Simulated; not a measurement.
# Al3Ru2: convergence and cost, part 2 of 2

This session on Al3Ru2 sets out to see how the mixing step moves the results.

DFT PBEsol, scalar-relativistic, plane waves, PAW. Earlier steps stand in the parts before.

### 6 Mixing step: 0.8

File input.yaml:

```yaml
crystal:
  lattice:
    - [-1.538900875, 1.538900875, 7.14310203]
    - [1.538900875, -1.538900875, 7.14310203]
    - [1.538900875, 1.538900875, -7.14310203]
  atoms:
    - { symbol: Al, position: [0.0, 0.0, 0.0] }
    - { symbol: Al, position: [0.80618462, 0.80618462, 0.0] }
    - { symbol: Al, position: [0.19381538, 0.19381538, 0.0] }
    - { symbol: Ru, position: [0.60586857, 0.60586857, 0.0] }
    - { symbol: Ru, position: [0.39413143, 0.39413143, 0.0] }
basis:
  ecutwfc: 420
kpoints:
  mp_grid: { grid: [16, 16, 16] }
hamiltonian:
  xc: pbesol
scf:
  occupations: { method: gaussian, width: 0.1 }
  mixing: { beta: 0.8 }
  max_iter: 120
  lower_state_search: "off"
  initial_density: { chi_scale: 0, normalization: atom }
output:
  forces: true
  stress: true
  eigenvalues: true
```

Run with:

```console
$ dft run input.yaml --threads 1 --pin off --max-ram 2560MiB --backend cpu --events-out ev --progress --plain --runs-dir out
```

Standard output:

```text
Warning: RAYON_NUM_THREADS=1 ignored (pool sized by the plan → 1); use --threads N
basis.fft_grid_basis auto: the FFT boxes are laid along the combinations [[1, 0, 1], [0, 1, 1], [0, 0, 1]] of the cell's own vectors, 3.078, 3.078 and 7.467 Å long. The dense box has 24×24×50 points. Along the cell's own vectors, as sized, it would have 50×50×50, 4.34 times as many. Of the 16 symmetry operations that the crystal satisfies within crystal.symmetry.tolerance (time reversal apart; of a slab, those that keep its plane) the dense box along the cell's own vectors carries 16, and the one as laid loses 12 of those. basis.fft_grid_basis: typed keeps the cell's own vectors: state it where this run's energies or levels are differenced outside the engine with another run's, or held beside a run that keeps those vectors.
Engine: dft, aarch64-unknown-linux-gnu
Pseudopotentials: kind: paw
Pseudopotential: Al, paw, valence charge 3, recommended cutoff 420 eV (normal), Al.paw
Pseudopotential: Ru, paw, valence charge 16, recommended cutoff 420 eV (normal), Ru.paw
Functional definition: PBEsol
  exchange = pbesol_x
  correlation = pbesol_c
Crystal: 5 atoms, lattice volume = 67.666 Å³
Basis set: ecut = 420 eV, 1331 PW (Γ), FFT grids on a1+a3, a2+a3, a3, exchange–correlation on 48×48×100 points (8 copies of the dense FFT grid, shifted against one another)
Bands: 26, of which v1, the nominal top of the filled ones, is band 21 counted from 1 (20 counted from 0)
Symmetry: 16 space group operations
Space group: I4/mmm (ITA 139), of the structure as read, at distance tolerance 4.1e-5 Å
k-points: 349 of 4096
Non-local potential: Al, projectors of the file, l = 0: 2, l = 1: 2, l = 2: 1
Non-local potential: Ru, projectors of the file, l = 0: 3, l = 1: 2, l = 2: 2, l = 3: 1
PAW form: soft (Blöchl's): semilocal exchange-correlation on the pseudo side does not see the compensation charge
PAW frozen core: Al, regenerated for the run's functional, and the local potential with it (the file was generated under x = pbe(κ = 0.804, μ = 0.2195149727645171), c = pbe(β = 0.06672455060314922))
PAW frozen core: Ru, regenerated for the run's functional, and the local potential with it (the file was generated under x = pbe(κ = 0.804, μ = 0.2195149727645171), c = pbe(β = 0.06672455060314922))
PAW one-centre angular grid: Al, 110 points (default); XC on 64 Gauss nodes
PAW one-centre angular grid: Ru, 590 points (default); XC on 64 Gauss nodes
Initial density: superposition of atomic densities (neutral atoms: chi_scale 0, normalization atom)
Initial wavefunctions: pseudopotential atomic-orbital guess
Functional: x = pbesol(κ = 0.804, μ = 0.12345679012345678), c = pbesol(β = 0.046)
SCF iter   1: F=—  HF=-13211.672606 eV  |F-HF|=—  |Δ(HF+E_count)|=         —  Δρ=9.76e-2  dr2=7.20e0  ethr=3.10e-3  ⟨swp⟩=6.6  Hψ=41799  notcnv=0
preconditioner: auto → Kerker (q_TF=auto, 2.510 Å⁻¹)  [metal: Δε(μ)=0.017 eV  Ē_g=6.715 eV  σ=0.100 eV  W_gap=0.10  n_scr=20 (ndim 8)  ℏωp=22.6 eV  f_vac=0.000  D(μ)=1.99/eV (n_scr^D=12)]
SCF iter   2: F=—  HF=-13210.659439 eV  |F-HF|=—  |Δ(HF+E_count)|=    1.01e0  Δρ=5.94e-2  dr2=3.83e0  ethr=3.10e-3  ⟨swp⟩=2.9  Hψ=21462  notcnv=0  defer=375
SCF iter   3: F=—  HF=-13210.091963 eV  |F-HF|=—  |Δ(HF+E_count)|=   5.67e-1  Δρ=1.58e-2  dr2=1.78e-1  ethr=3.10e-3  ⟨swp⟩=2.8  Hψ=19103  notcnv=0  defer=408
SCF iter   4: F=—  HF=-13210.017498 eV  |F-HF|=—  |Δ(HF+E_count)|=   7.45e-2  Δρ=2.87e-3  dr2=1.97e-3  ethr=4.34e-4  ⟨swp⟩=2.1  Hψ=14792  notcnv=0  defer=408
SCF iter   5: F=—  HF=-13210.016993 eV  |F-HF|=—  |Δ(HF+E_count)|=   5.05e-4  Δρ=6.32e-4  dr2=2.50e-4  ethr=4.82e-6  ⟨swp⟩=2.0  Hψ=9460  notcnv=0  defer=408
SCF iter   6: F=—  HF=-13210.016907 eV  |F-HF|=—  |Δ(HF+E_count)|=   8.60e-5  Δρ=1.07e-4  dr2=6.91e-6  ethr=6.10e-7  ⟨swp⟩=2.0  Hψ=12306  notcnv=0  defer=408
SCF iter   7: F=—  HF=-13210.016878 eV  |F-HF|=—  |Δ(HF+E_count)|=   2.91e-5  Δρ=1.91e-5  dr2=3.30e-7  ethr=1.69e-8  ⟨swp⟩=2.7  Hψ=17120  notcnv=0  defer=407
SCF iter   8: F=-13210.016878 eV  HF=-13210.016878 eV  |F-HF|=9.31e-9  |Δ(HF+E_count)|=   7.73e-8  Δρ=3.31e-6  dr2=1.27e-8  ethr=2.44e-10  ⟨swp⟩=9.2  Hψ=38831  notcnv=0
SCF 1 converged in 8 iterations: F = -13210.016878 eV  dr2 = 1.27e-8
SCF converged after 8 iterations
Free energy (F): -13210.016878 eV
Harris-Foulkes:  -13210.016878 eV  (|F-HF|=9.31e-9)
Internal energy: -13210.010696 eV  (E = F + TS)
E sigma→0 (E₀):  -13210.013787 eV
Entropy (-TS):   -0.006181 eV (-1.236 meV/atom)
Fermi energy:    14.641573 eV
--- Per-component energies (eV) ---
  E_band       = -268.860685
  E_kinetic    = 1111.846671
  E_local      = -4087.959442  (includes V_loc(G=0)·N_el)
  E_nonlocal   = 722.953559
  E_hartree    = 1507.408820
  E_xc         = -502.308795
  E_vxc        = -571.540220  (∫ρ·V_xc dr)
  E_paw        = -8165.564023  (= ΣΔE_a)
  E_vpaw       = -458.981934  (= ΣTr[D̂ρ^β])
  E_aug_tail   = -0.000385  (compensation charges beyond the density's cutoff)
  E_ewald      = -3796.951110
  E_core_change = 0.564009  (= ΣΔE_core)
  E_smearing   = -0.006181  (= −TS)
  E_closure    = 0.000000  (closes the sum)
  Σ components = -13210.016878   (vs F -13210.016878, Δ=0.00e0)
--- Forces (eV/Å), atoms counted from 1 ---
  atom   1  Al    -0.00000000     0.00000000     0.00000000
  atom   2  Al     0.00000000    -0.00000000     0.03162863
  atom   3  Al     0.00000000    -0.00000000    -0.03162863
  atom   4  Ru     0.00000000    -0.00000000    -0.02942994
  atom   5  Ru     0.00000000     0.00000000     0.02942994
  max |Σ_I F_I| component: 6.94e-18 eV/Å
--- Stress (GPa, compression-positive) ---
       -0.919897       0.000000       0.000000
        0.000000      -0.919897      -0.000000
        0.000000       0.000000      -1.238369
  P = ⅓ Tr σ = -1.0261 GPa (-10.261 kbar)
--- Band table (eV; the first three rows and the last of 349) ---
  k-point 0: bands = ["-57.1500", "-57.1433", "-27.2395", "-27.1743", "-27.1743", "-27.1665", "-27.1665", "-27.1456", "4.3106", "7.2533", "7.4616", "10.9313", "11.1817", "11.4426", "13.1519", "13.2747", "13.2747", "13.7898", "13.7898", "14.4248", "14.5621", "17.9952", "19.2798", "20.0585", "20.0585", "20.6222"]
  k-point 1: bands = ["-57.1492", "-57.1425", "-27.2381", "-27.1801", "-27.1797", "-27.1721", "-27.1718", "-27.1445", "4.4436", "7.3340", "7.6072", "10.9848", "11.2310", "11.4802", "13.1070", "13.1527", "13.3185", "13.6783", "13.7361", "14.2416", "14.4037", "18.1678", "19.2313", "19.3515", "19.6936", "20.3813"]
  k-point 2: bands = ["-57.1469", "-57.1402", "-27.2341", "-27.1964", "-27.1948", "-27.1879", "-27.1867", "-27.1414", "4.8354", "7.5688", "8.0266", "11.1367", "11.3741", "11.5685", "12.8335", "12.9894", "13.4083", "13.4331", "13.5788", "13.7462", "13.9812", "18.3606", "18.4457", "19.2779", "19.5341", "19.8352"]
  k-point 348: bands = ["-57.1500", "-57.1433", "-27.2378", "-27.1744", "-27.1744", "-27.1665", "-27.1665", "-27.1473", "4.7788", "5.5835", "9.3542", "10.5673", "11.0890", "11.5535", "12.7043", "13.0555", "13.0555", "14.1296", "14.1296", "14.4408", "14.5453", "16.9989", "18.9633", "18.9633", "20.3472", "21.6803"]
```

Wall time 29 s (1 thread of Arm Neoverse V2, shared host); peak memory 0.63 GiB.

Result: -2642.0028 eV/atom at zero smearing, pressure -1.03 GPa, largest force 0.032 eV/Å and no gap on the mesh.

### 7 Mixing step set to 1

Changes to input.yaml since step 6:

```diff
@@ -19,3 +19,3 @@
   occupations: { method: gaussian, width: 0.1 }
-  mixing: { beta: 0.8 }
+  mixing: { beta: 1.0 }
   max_iter: 120
```

Run with:

```console
$ dft run input.yaml --threads 1 --pin off --max-ram 2560MiB --backend cpu --events-out ev --progress --plain --runs-dir out
```

Standard output:

```text
Warning: RAYON_NUM_THREADS=1 ignored (pool sized by the plan → 1); use --threads N
basis.fft_grid_basis auto: the FFT boxes are laid along the combinations [[1, 0, 1], [0, 1, 1], [0, 0, 1]] of the cell's own vectors, 3.078, 3.078 and 7.467 Å long. The dense box has 24×24×50 points. Along the cell's own vectors, as sized, it would have 50×50×50, 4.34 times as many. Of the 16 symmetry operations that the crystal satisfies within crystal.symmetry.tolerance (time reversal apart; of a slab, those that keep its plane) the dense box along the cell's own vectors carries 16, and the one as laid loses 12 of those. basis.fft_grid_basis: typed keeps the cell's own vectors: state it where this run's energies or levels are differenced outside the engine with another run's, or held beside a run that keeps those vectors.
[... 7 set-up lines as earlier in the session ...]
Crystal: 5 atoms, lattice volume = 67.666 Å³
Basis set: ecut = 420 eV, 1331 PW (Γ), FFT grids on a1+a3, a2+a3, a3, exchange–correlation on 48×48×100 points (8 copies of the dense FFT grid, shifted against one another)
Bands: 26, of which v1, the nominal top of the filled ones, is band 21 counted from 1 (20 counted from 0)
[... 2 set-up lines as earlier in the session ...]
k-points: 349 of 4096
[... 10 set-up lines as earlier in the session ...]
SCF iter   1: F=—  HF=-13211.672606 eV  |F-HF|=—  |Δ(HF+E_count)|=         —  Δρ=9.76e-2  dr2=7.20e0  ethr=3.10e-3  ⟨swp⟩=6.6  Hψ=41799  notcnv=0
preconditioner: auto → Kerker (q_TF=auto, 2.510 Å⁻¹)  [metal: Δε(μ)=0.017 eV  Ē_g=6.715 eV  σ=0.100 eV  W_gap=0.10  n_scr=20 (ndim 8)  ℏωp=22.6 eV  f_vac=0.000  D(μ)=1.99/eV (n_scr^D=12)]
SCF iter   2: F=—  HF=-13211.523718 eV  |F-HF|=—  |Δ(HF+E_count)|=   1.49e-1  Δρ=9.45e-2  dr2=9.30e0  ethr=3.10e-3  ⟨swp⟩=3.3  Hψ=22605  notcnv=0  defer=375
SCF iter   3: F=—  HF=-13210.082085 eV  |F-HF|=—  |Δ(HF+E_count)|=    1.44e0  Δρ=1.47e-2  dr2=1.45e-1  ethr=3.10e-3  ⟨swp⟩=2.0  Hψ=19677  notcnv=0  defer=411
SCF iter   4: F=—  HF=-13210.017546 eV  |F-HF|=—  |Δ(HF+E_count)|=   6.45e-2  Δρ=2.95e-3  dr2=1.88e-3  ethr=3.54e-4  ⟨swp⟩=2.5  Hψ=18254  notcnv=0  defer=402
SCF iter   5: F=—  HF=-13210.016986 eV  |F-HF|=—  |Δ(HF+E_count)|=   5.60e-4  Δρ=6.44e-4  dr2=2.62e-4  ethr=4.58e-6  ⟨swp⟩=2.4  Hψ=14858  notcnv=0  defer=402
SCF iter   6: F=—  HF=-13210.016906 eV  |F-HF|=—  |Δ(HF+E_count)|=   7.99e-5  Δρ=9.45e-5  dr2=5.47e-6  ethr=6.38e-7  ⟨swp⟩=2.1  Hψ=12048  notcnv=0  defer=402
SCF iter   7: F=—  HF=-13210.016878 eV  |F-HF|=—  |Δ(HF+E_count)|=   2.87e-5  Δρ=2.05e-5  dr2=2.88e-7  ethr=1.33e-8  ⟨swp⟩=2.5  Hψ=13105  notcnv=0  defer=402
SCF iter   8: F=-13210.016878 eV  HF=-13210.016878 eV  |F-HF|=5.11e-9  |Δ(HF+E_count)|=   9.46e-8  Δρ=2.81e-6  dr2=7.40e-9  ethr=2.44e-10  ⟨swp⟩=9.2  Hψ=41072  notcnv=0
SCF 1 converged in 8 iterations: F = -13210.016878 eV  dr2 = 7.40e-9
SCF converged after 8 iterations
Free energy (F): -13210.016878 eV
Harris-Foulkes:  -13210.016878 eV  (|F-HF|=5.11e-9)
Internal energy: -13210.010697 eV  (E = F + TS)
E sigma→0 (E₀):  -13210.013787 eV
Entropy (-TS):   -0.006181 eV (-1.236 meV/atom)
Fermi energy:    14.641578 eV
--- Per-component energies (eV) ---
  E_band       = -268.860496
  E_kinetic    = 1111.846570
  E_local      = -4087.958958  (includes V_loc(G=0)·N_el)
  E_nonlocal   = 722.953110
  E_hartree    = 1507.408734
  E_xc         = -502.308827
  E_vxc        = -571.540264  (∫ρ·V_xc dr)
  E_paw        = -8165.563840  (= ΣΔE_a)
  E_vpaw       = -458.981778  (= ΣTr[D̂ρ^β])
  E_aug_tail   = -0.000385  (compensation charges beyond the density's cutoff)
  E_ewald      = -3796.951110
  E_core_change = 0.564009  (= ΣΔE_core)
  E_smearing   = -0.006181  (= −TS)
  E_closure    = 0.000000  (closes the sum)
  Σ components = -13210.016878   (vs F -13210.016878, Δ=0.00e0)
--- Forces (eV/Å), atoms counted from 1 ---
  atom   1  Al    -0.00000000     0.00000000     0.00000000
  atom   2  Al     0.00000000    -0.00000000     0.03164742
  atom   3  Al     0.00000000     0.00000000    -0.03164742
  atom   4  Ru     0.00000000     0.00000000    -0.02945290
  atom   5  Ru     0.00000000     0.00000000     0.02945290
  max |Σ_I F_I| component: 3.47e-18 eV/Å
--- Stress (GPa, compression-positive) ---
       -0.919923      -0.000000      -0.000000
       -0.000000      -0.919923       0.000000
        0.000000      -0.000000      -1.238197
  P = ⅓ Tr σ = -1.0260 GPa (-10.260 kbar)
--- Band table (eV; the first three rows and the last of 349) ---
  k-point 0: bands = ["-57.1500", "-57.1433", "-27.2395", "-27.1743", "-27.1743", "-27.1665", "-27.1665", "-27.1456", "4.3106", "7.2533", "7.4616", "10.9313", "11.1817", "11.4426", "13.1520", "13.2747", "13.2747", "13.7899", "13.7899", "14.4248", "14.5621", "17.9952", "19.2798", "20.0585", "20.0585", "20.6222"]
  k-point 1: bands = ["-57.1492", "-57.1425", "-27.2381", "-27.1801", "-27.1797", "-27.1721", "-27.1718", "-27.1445", "4.4436", "7.3340", "7.6072", "10.9848", "11.2310", "11.4802", "13.1070", "13.1527", "13.3185", "13.6783", "13.7361", "14.2416", "14.4037", "18.1678", "19.2313", "19.3515", "19.6936", "20.3813"]
  k-point 2: bands = ["-57.1468", "-57.1402", "-27.2341", "-27.1964", "-27.1948", "-27.1879", "-27.1867", "-27.1414", "4.8354", "7.5688", "8.0266", "11.1367", "11.3741", "11.5685", "12.8335", "12.9894", "13.4083", "13.4331", "13.5788", "13.7462", "13.9812", "18.3606", "18.4457", "19.2779", "19.5341", "19.8352"]
  k-point 348: bands = ["-57.1500", "-57.1433", "-27.2378", "-27.1744", "-27.1744", "-27.1665", "-27.1665", "-27.1473", "4.7789", "5.5835", "9.3542", "10.5673", "11.0890", "11.5535", "12.7043", "13.0555", "13.0555", "14.1296", "14.1296", "14.4408", "14.5453", "16.9989", "18.9633", "18.9633", "20.3472", "21.6803"]
```

Run time: 28 s. Hardware: 1 thread of Arm Neoverse V2, shared host; peak memory 0.64 GiB.

Read-out: -2642.0028 eV/atom at zero smearing, pressure -1.03 GPa, largest force 0.032 eV/Å and no gap on the mesh.

### 8 Summary: the mixing step

Each run starts from the atoms' densities, without the program's better default start.

```tsv
mixing step	converged	SCF cycles	energy above the lowest (meV/atom)	CPU time
0.05	yes	9	0.00	29 s
0.1	yes	8	0.00	27 s
0.6	yes	8	0.00	27 s
0.8	yes	8	0.00	29 s
1	yes	8	0.00	28 s
```

The times were taken beside other jobs on the same host; read them as orders of magnitude.

Residual dr2 (eV) at cycles 1, 3, 5 and 9:

```tsv
mixing step	1	3	5	9
0.05	7.2e+00	3.6e-01	1.4e-03	8.2e-09
0.1	7.2e+00	3.4e-01	6.8e-04	done
0.6	7.2e+00	2.2e-01	1.9e-04	done
0.8	7.2e+00	1.8e-01	2.5e-04	done
1	7.2e+00	1.4e-01	2.6e-04	done
```

### 9 Summary of results

The summary covers parts 1 to 2.

| quantity | value |
| --- | --- |
| fewest cycles, mixing step | 8 with 0.1, 0.6, 0.8 and 1 |

Cycles by mixing step: 8 for 0.1, 0.6, 0.8 and 1, up to 9 for 0.05. A difference of one cycle can be an accident of the threshold. All converged runs end on the same energy: here the setting changes the path, not the answer. The default mixer learns its step from the history of residuals, so the typed step mostly sets the first cycles.
